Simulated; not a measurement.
Runs of the program on EuMg2Fe. The structure is trigonal, space group P-3m1 (No. 164). The conventional cell has a = 4.842 Å, b = 4.842 Å, c = 5.138 Å, α = 90.00°, β = 90.00°, γ = 120.00°. Eu (site symmetry -3m) has 2 Fe at 2.57 Å as nearest neighbours. Fe (site symmetry -3m) is surrounded by 2 Eu at 2.57 Å and 6 Mg at 2.80 Å. Around Mg (site symmetry 3m) lie 3 Fe at 2.80 Å and 3 Mg at 2.80 Å. The cell comes from a database or a generator and needn't be the stable form of this composition.

| task | level | spin | U | smearing | hubbard projectors | double counting | gap on the mesh (eV) | pressure (GPa) | moment (μB) | largest force (eV/Å) |
| --- | --- | --- | --- | --- | --- | --- | --- | --- | --- | --- |
| density of states | PBEsol+D4+U | collinear, program default start | Eu f U = 5 eV, Fe d U = 5.3 eV | methfessel-paxton 0.2 eV | ortho-atomic (the default) | fll (the default) | none | 4.7 | (b) | 0.03 |
| single point | PBE | collinear, ferromagnetic start | - | fermi-dirac 0.05 eV | - | - | none | -0.2 | (a) | 0.05 |
| single point | PBE | collinear, ferromagnetic start | - | gaussian 0.02 eV | - | - | none | -0.2 | 5.25 | 0.05 |
| single point | PBEsol | collinear, ferromagnetic start | - | gaussian 0.05 eV | - | - | none | -2.0 | 5.16 | 0.04 |

Alike in all rows: potentials or basis built-in PAW; cell as given; k mesh 6 × 6 × 5; cutoff (eV) 420.

Problem. Estimate the missing entries.

Solution. (a) 5.24; (b) 10.04.

Caveats: spin-orbit coupling is left out, which moves the levels of the heavy elements; without U or exact exchange the f levels are misplaced, which can close gaps and shift moments and volumes (some runs); the PAW data sets come from PBE, with cores solved anew for the run's functional, which leaves a small shift of forces and pressure (some runs); the magnetic or orbital state may not be the lowest (some runs); pairwise dispersion overbinds metals, which lowers pressure and volume (some runs); the density of states is complete only up to the lowest level of the last band computed (some runs).

A k mesh can miss the band edges, and the runs leave out spin-orbit coupling on Eu.

A gap of «none» marks a metal or a gap under the smearing width.

Not every run made on this cell is shown here.

Run times: 4 timed runs behind this (inputs of 4 atoms) took 37 s to 6.3 min of wall time each, on 1 to 2 threads of AMD EPYC 9R45 (Zen 5) or Intel Xeon at 2.3 GHz. For example: PBEsol single point, 37 s on one thread; PBE single point (2 runs), 42 s to 6.3 min each on 1 to 2 threads. Launch command of the longest: `dft run input.yaml --threads 1 --pin off --max-ram 3584MiB --backend cpu --events-out ev --progress --plain --runs-dir out`. Each time covers all that its run computed. The hosts were shared, and the program was a development build.
